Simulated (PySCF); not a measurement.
**From one method to the next for MgI**

What do other methods print for MgI?

Computed with PySCF 2.14.0. Level: method and basis as typed in the scripts.

3 further runs of the same task are left out: 3 that didn't finish.

## 1. Starting geometry

MgI: 2 atoms, charge 0, spin multiplicity 2.

Bond lengths: Mg1–I2 2.354 Å.

## 2. Base script

The input, input.py:

```python
from pyscf import gto, scf, mp

mol = gto.M(
    atom='Mg 0 0 0; I 0 0 2.354',
    basis='crenbl',
    ecp={'Mg': 'crenbl', 'I': 'crenbl'},
    charge=0,
    spin=1,
    symmetry=True,
    verbose=4,
)
mf = scf.UHF(mol)
mf.kernel()
mp.MP2(mf).kernel()
mf.dip_moment()
print('orbital energies (hartree):', [e[max(0, n-3):n+3].round(4) for e, n in zip(mf.mo_energy, mol.nelec)])
```

Started as:

```bash
OMP_NUM_THREADS=1 python input.py
```

The log of this run is left out.

It gives: E(SCF) = -172.191835 Eh, 10 cycles, E(MP2) − E(SCF) = -0.33651 Eh, ⟨S²⟩ = 0.751, μ = 6.58 D (of the SCF density).

The bond length is a typed value, not an optimised one.

## 3. RHF

Variant 1 changes SCF type: UHF → RHF.

The input, input.py:

```python
from pyscf import gto, scf, mp

mol = gto.M(
    atom='Mg 0 0 0; I 0 0 2.354',
    basis='crenbl',
    ecp={'Mg': 'crenbl', 'I': 'crenbl'},
    charge=0,
    spin=1,
    symmetry=True,
    verbose=4,
)
mf = scf.RHF(mol)
mf.kernel()
mp.MP2(mf).kernel()
mf.dip_moment()
print('orbital energies (hartree):', mf.mo_energy[..., max(0, mol.nelec[1]-3):mol.nelec[0]+3].round(4))
```

Started as:

```bash
OMP_NUM_THREADS=1 python input.py
```

Standard output, shortened:

```text
[lines on the frontier levels of each cycle are left out]
PySCF version 2.14.0

[INPUT] verbose = 4
[INPUT] num. atoms = 2
[INPUT] num. electrons = 27
[INPUT] charge = 0
[INPUT] spin (= nelec alpha-beta = 2S) = 1
[INPUT] symmetry True subgroup None
[INPUT] Mole.unit = angstrom
[INPUT] Symbol           X                Y                Z      unit          X                Y                Z       unit  Magmom
[INPUT]  1 Mg     0.000000000000   0.000000000000   0.000000000000 AA    0.000000000000   0.000000000000   0.000000000000 Bohr   0.0
[INPUT]  2 I      0.000000000000   0.000000000000   2.354000000000 AA    0.000000000000   0.000000000000   4.448415297226 Bohr   0.0

nuclear repulsion = 38.2158563536109
point group symmetry = Coov
symmetry origin: [0.        0.        3.6271694]
symmetry axis x: [1. 0. 0.]
symmetry axis y: [0. 1. 0.]
symmetry axis z: [0. 0. 1.]
num. orbitals of irrep A1 = 20
num. orbitals of irrep E1x = 11
num. orbitals of irrep E1y = 11
num. orbitals of irrep E2x = 4
num. orbitals of irrep E2y = 4
number of shells = 20
number of NR pGTOs = 50
number of NR cGTOs = 50
basis = crenbl
ecp = {'Mg': 'crenbl', 'I': 'crenbl'}

******** <class 'pyscf.scf.hf_symm.SymAdaptedROHF'> ********
method = SymAdaptedROHF
initial guess = minao
damping factor = 0
level_shift factor = 0
DIIS = <class 'pyscf.scf.diis.CDIIS'>
diis_start_cycle = 1
diis_space = 8
diis_damp = 0
SCF conv_tol = 1e-09
SCF conv_tol_grad = None
SCF max_cycles = 50
direct_scf = True
direct_scf_tol = 1e-13
num. doubly occ = 13  num. singly occ = 1
Freeze 0 electrons in irreps []
    27 free electrons in irreps A1 E1x E1y E2x E2y
Set gradient conv threshold to 3.16228e-05
init E= -153.035639308783
cycle= 1 E= -171.733902448881  delta_E= -18.7  |g|= 1.83  |ddm|= 13.3
cycle= 2 E= -172.108282188741  delta_E= -0.374  |g|= 0.722  |ddm|= 10.5
cycle= 3 E= -172.189619876321  delta_E= -0.0813  |g|= 0.0416  |ddm|= 2.57
cycle= 4 E= -172.191167671123  delta_E= -0.00155  |g|= 0.0104  |ddm|= 0.307
cycle= 5 E= -172.191395060801  delta_E= -0.000227  |g|= 0.00349  |ddm|= 0.102
cycle= 6 E= -172.19141425454  delta_E= -1.92e-05  |g|= 0.000651  |ddm|= 0.0389
cycle= 7 E= -172.191414548655  delta_E= -2.94e-07  |g|= 0.000101  |ddm|= 0.00553
cycle= 8 E= -172.191414559506  delta_E= -1.09e-08  |g|= 1.43e-05  |ddm|= 0.000778
cycle= 9 E= -172.191414559622  delta_E= -1.16e-10  |g|= 3.81e-06  |ddm|= 0.000107
Extra cycle  E= -172.191414559627  delta_E= -4.77e-12  |g|= 8.55e-07  |ddm|= 1.33e-05
converged SCF energy = -172.191414559627

WARN: RMP2 method does not support ROHF method. ROHF object is converted to UHF object and UMP2 method is called.

******** <class 'pyscf.mp.ump2.UMP2'> ********
nocc = (np.int64(14), np.int64(13)), nmo = (50, 50)
E(UMP2) = -172.527945301178  E_corr = -0.336530741550334
E(SCS-UMP2) = -172.506861272585  E_corr = -0.315446712957849
E_corr(same-spin) = -0.101988665656791
E_corr(oppo-spin) = -0.234542075893543
Dipole moment(X, Y, Z, Debye):  0.00000,  0.00000, -6.61634
orbital energies (hartree): [-0.4038 -0.3453 -0.3453 -0.1366  0.0716  0.4828  0.6132]
```

Wall time 1.4 s (1 thread of Intel Xeon Platinum 8259CL at 2.50GHz, shared host).

Result: E(SCF) = -172.191415 Eh (+0.0114 eV from the base), 9 cycles, E(MP2) − E(SCF) = -0.33653 Eh, μ = 6.62 D (of the SCF density).

On these ROHF orbitals the MP2 class gives a UMP2 expression without the singles term, not ROMP2.

## 4. TDA

Variant 2 changes step after the SCF: mp2 → tda; number of roots: none → 4.

Edit input.py of step 2 so:

```diff
@@ -1,2 +1,2 @@
-from pyscf import gto, scf, mp
+from pyscf import gto, scf, tdscf
 
@@ -13,3 +13,6 @@
 mf.kernel()
-mp.MP2(mf).kernel()
+td = tdscf.TDA(mf)
+td.nstates = 4
+td.kernel()
+td.analyze(verbose=3)
 mf.dip_moment()
```

Started as:

```bash
OMP_NUM_THREADS=1 python input.py
```

Standard output, shortened:

```text
[lines on the frontier levels of each cycle are left out]
[... 30 set-up lines left out, the same as in an earlier log ...]
******** <class 'pyscf.scf.uhf_symm.SymAdaptedUHF'> ********
method = SymAdaptedUHF
[... 12 set-up lines left out, the same as in an earlier log ...]
number electrons alpha = 14  beta = 13
[... 3 set-up lines left out, the same as in an earlier log ...]
init E= -153.035639308783

cycle= 1 E= -171.733902448881  delta_E= -18.7  |g|=  1.3  |ddm|= 13.3
cycle= 2 E= -172.132580620486  delta_E= -0.399  |g|= 0.492  |ddm|= 10.3
cycle= 3 E= -172.19139103122  delta_E= -0.0588  |g|= 0.0184  |ddm|= 2.22
cycle= 4 E= -172.191773016416  delta_E= -0.000382  |g|= 0.00485  |ddm|= 0.161
cycle= 5 E= -172.191826104123  delta_E= -5.31e-05  |g|= 0.00152  |ddm|= 0.0558
cycle= 6 E= -172.191832760991  delta_E= -6.66e-06  |g|= 0.00072  |ddm|= 0.0145
cycle= 7 E= -172.191834483228  delta_E= -1.72e-06  |g|= 0.000233  |ddm|= 0.00839
cycle= 8 E= -172.191834638  delta_E= -1.55e-07  |g|= 3.84e-05  |ddm|= 0.00309
cycle= 9 E= -172.191834639995  delta_E= -1.99e-09  |g|= 1.06e-05  |ddm|= 0.000665
cycle= 10 E= -172.191834640131  delta_E= -1.36e-10  |g|= 3.46e-06  |ddm|= 0.000209
Extra cycle  E= -172.191834640144  delta_E= -1.36e-11  |g|= 1.71e-06  |ddm|= 4.88e-05
converged SCF energy = -172.191834640144  <S^2> = 0.75118369  2S+1 = 2.0011833

******** <class 'pyscf.tdscf.uhf.TDA'> for <class 'pyscf.scf.uhf_symm.SymAdaptedUHF'> ********
nstates = 4
deg_eia_thresh = 1.000e-03
wfnsym = None
conv_tol = 1e-05
eigh lindep = 1e-12
eigh level_shift = 0
eigh max_cycle = 100

Excitation energies (eV)
[4.16495394 4.16495394 5.0797103  5.39317425]

** Excitation energies and oscillator strengths **
Excited State   1:  E1x      4.16495 eV    297.68 nm  f=0.0057
Excited State   2:  E1y      4.16495 eV    297.68 nm  f=0.0057
Excited State   3:   A1      5.07971 eV    244.08 nm  f=0.0955
Excited State   4:   A1      5.39317 eV    229.89 nm  f=0.1666
Dipole moment(X, Y, Z, Debye):  0.00000,  0.00000, -6.57678
orbital energies (hartree): [array([-0.3474, -0.3474, -0.2682,  0.0657,  0.4741,  0.6101]), array([-0.3892, -0.3439, -0.3439, -0.0156,  0.0911,  0.4917])]
```

Wall time 2.5 s (1 thread of Intel Xeon Platinum 8259CL at 2.50GHz, shared host).

This run: E(SCF) = -172.191835 Eh (no change), 10 cycles, ⟨S²⟩ = 0.751, μ = 6.58 D, excitations 4.16, 4.16, 5.08, 5.39 eV.

Spectrum from the printed roots.

```json
{"excitation energy (eV)": "4.16", "relative intensity": "7"}
{"excitation energy (eV)": "5.08", "relative intensity": "57"}
{"excitation energy (eV)": "5.39", "relative intensity": "100"}
```

## 5. Bp86 (UKS)

Variant 3 changes functional: none (Hartree–Fock) → bp86; SCF type: UHF → UKS; step after the SCF: mp2 → analyze.

Edit input.py of step 2 so:

```diff
@@ -1,2 +1,2 @@
-from pyscf import gto, scf, mp
+from pyscf import gto, dft
 
@@ -11,5 +11,5 @@
 )
-mf = scf.UHF(mol)
+mf = dft.UKS(mol, xc='bp86')
 mf.kernel()
-mp.MP2(mf).kernel()
+mf.mulliken_pop()
 mf.dip_moment()
```

Started as:

```bash
OMP_NUM_THREADS=1 python input.py
```

Standard output:

```text
[lines on the frontier levels of each cycle are left out]
[... 30 set-up lines left out, the same as in an earlier log ...]
******** <class 'pyscf.dft.uks_symm.SymAdaptedUKS'> ********
method = SymAdaptedUKS
[... 13 set-up lines left out, the same as in an earlier log ...]
XC library pyscf.dft.libxc version 7.0.0
    S. Lehtola, C. Steigemann, M. J.T. Oliveira, and M. A.L. Marques.,  SoftwareX 7, 1–5 (2018)
XC functionals = bp86
    A. D. Becke.,  Phys. Rev. A 38, 3098 (1988)
    J. P. Perdew.,  Phys. Rev. B 33, 8822 (1986)
radial grids:
    Treutler-Ahlrichs [JCP 102, 346 (1995); DOI:10.1063/1.469408] (M4) radial grids
[... 1 set-up line left out, the same as in an earlier log ...]
becke partition: Becke, JCP 88, 2547 (1988); DOI:10.1063/1.454033
pruning grids: <function nwchem_prune>
grids dens level: 3
symmetrized grids: True
atomic radii adjust function: <function treutler_atomic_radii_adjust>
small_rho_cutoff = 0
[... 3 set-up lines left out, the same as in an earlier log ...]
tot grids = 40544
init E= -156.200282999247

cycle= 1 E= -173.912158388214  delta_E= -17.7  |g|= 1.88  |ddm|=  7.5

cycle= 2 E= -173.559882957606  delta_E= 0.352  |g|= 1.54  |ddm|= 24.8
cycle= 3 E= -174.897332429332  delta_E= -1.34  |g|= 0.309  |ddm|= 13.6
cycle= 4 E= -174.971867045392  delta_E= -0.0745  |g|= 0.088  |ddm|= 3.57
cycle= 5 E= -174.975200464483  delta_E= -0.00333  |g|= 0.024  |ddm|= 0.372
cycle= 6 E= -174.975450779318  delta_E= -0.00025  |g|= 0.00129  |ddm|= 0.178
cycle= 7 E= -174.975451489692  delta_E= -7.1e-07  |g|= 0.000235  |ddm|= 0.00647
cycle= 8 E= -174.975451529573  delta_E= -3.99e-08  |g|= 9.84e-05  |ddm|= 0.00191
cycle= 9 E= -174.975451531813  delta_E= -2.24e-09  |g|= 2.61e-05  |ddm|= 0.000302
cycle= 10 E= -174.975451532033  delta_E= -2.21e-10  |g|= 2.01e-05  |ddm|= 0.000105
Extra cycle  E= -174.975451532035  delta_E= -2.05e-12  |g|= 1.98e-05  |ddm|= 2.4e-05
converged SCF energy = -174.975451532035  <S^2> = 0.75026687  2S+1 = 2.0002669
 ** Mulliken pop       alpha | beta **
pop of  0 Mg 2s       -0.04066 | -0.03957
pop of  0 Mg 3s        0.65366 | 0.64170
pop of  0 Mg 4s        0.36005 | 0.37928
pop of  0 Mg 5s        0.15467 | 0.12220
pop of  0 Mg 6s        0.86521 | 0.14812
pop of  0 Mg 7s        0.06553 | -0.00593
pop of  0 Mg 2px       0.04851 | 0.04859
pop of  0 Mg 2py       0.04851 | 0.04859
pop of  0 Mg 2pz       0.04938 | 0.04880
pop of  0 Mg 3px       0.34230 | 0.34247
pop of  0 Mg 3py       0.34230 | 0.34247
pop of  0 Mg 3pz       0.34709 | 0.34363
pop of  0 Mg 4px       0.46152 | 0.46285
pop of  0 Mg 4py       0.46152 | 0.46285
pop of  0 Mg 4pz       0.46288 | 0.46275
pop of  0 Mg 5px       0.14991 | 0.14823
pop of  0 Mg 5py       0.14991 | 0.14823
pop of  0 Mg 5pz       0.16468 | 0.15402
pop of  1 I 5s       -1.22442 | -1.22199
pop of  1 I 6s        1.62532 | 1.62498
pop of  1 I 7s        0.57577 | 0.61315
pop of  1 I 5px      -0.04905 | -0.04877
pop of  1 I 5py      -0.04905 | -0.04877
pop of  1 I 5pz      -0.05227 | -0.03839
pop of  1 I 6px       0.41673 | 0.41429
pop of  1 I 6py       0.41673 | 0.41429
pop of  1 I 6pz       0.43967 | 0.33653
pop of  1 I 7px       0.62933 | 0.63164
pop of  1 I 7py       0.62933 | 0.63164
pop of  1 I 7pz       0.55028 | 0.42651
pop of  1 I 4dxy      0.23544 | 0.23549
pop of  1 I 4dyz      0.23476 | 0.23492
pop of  1 I 4dz^2     0.23470 | 0.23493
pop of  1 I 4dxz      0.23476 | 0.23492
pop of  1 I 4dx2-y2    0.23544 | 0.23549
pop of  1 I 5dxy      0.27091 | 0.27102
pop of  1 I 5dyz      0.27039 | 0.27079
pop of  1 I 5dz^2     0.27021 | 0.27058
pop of  1 I 5dxz      0.27039 | 0.27079
pop of  1 I 5dx2-y2    0.27091 | 0.27102
pop of  1 I 6dxy      0.41772 | 0.41770
pop of  1 I 6dyz      0.41746 | 0.41743
pop of  1 I 6dz^2     0.41704 | 0.41696
pop of  1 I 6dxz      0.41746 | 0.41743
pop of  1 I 6dx2-y2    0.41772 | 0.41770
pop of  1 I 7dxy      0.07593 | 0.07579
pop of  1 I 7dyz      0.07814 | 0.07755
pop of  1 I 7dz^2     0.08121 | 0.08172
pop of  1 I 7dxz      0.07814 | 0.07755
pop of  1 I 7dx2-y2    0.07593 | 0.07579
In total            14.00000 | 13.00000
 ** Mulliken atomic charges   ( Nelec_alpha | Nelec_beta ) **
charge of  0Mg =      0.65373  (     5.08697      4.25930 )
charge of  1I =     -0.65373  (     8.91303      8.74070 )
Dipole moment(X, Y, Z, Debye):  0.00000,  0.00000, -5.34363
orbital energies (hartree): [array([-0.218 , -0.218 , -0.1726,  0.0081,  0.294 ,  0.3866]), array([-0.2764, -0.2157, -0.2157, -0.1381,  0.0161,  0.3077])]
```

Run time: 3.3 s. Hardware: 1 thread of Intel Xeon Platinum 8259CL at 2.50GHz, shared host; peak memory 0.2 GiB.

Result: E(SCF) = -174.975452 Eh, 10 cycles, ⟨S²⟩ = 0.750, μ = 5.34 D.

## 6. All runs together

```
       run  E(SCF) (hartree)  from base (eV)  cycles  gap, α spin (eV)  SCF dipole (D)              after the SCF
      base       -172.191835               0      10              9.09            6.58  MP2 correlation -9.157 eV
       RHF       -172.191415         +0.0114       9               n/a            6.62  MP2 correlation -9.157 eV
       TDA       -172.191835          0.0000      10              9.09            6.58  lowest root found 4.16 eV
bp86 (UKS)       -174.975452  not comparable      10              4.92            5.34                        n/a
```

Wall time on 1 thread of Intel Xeon Platinum 8259CL at 2.50GHz, shared host, start-up included: base 1.5 s; RHF 1.4 s; TDA 2.5 s; bp86 (UKS) 3.3 s.

**Reading.** A lower total energy from another functional means nothing by itself.
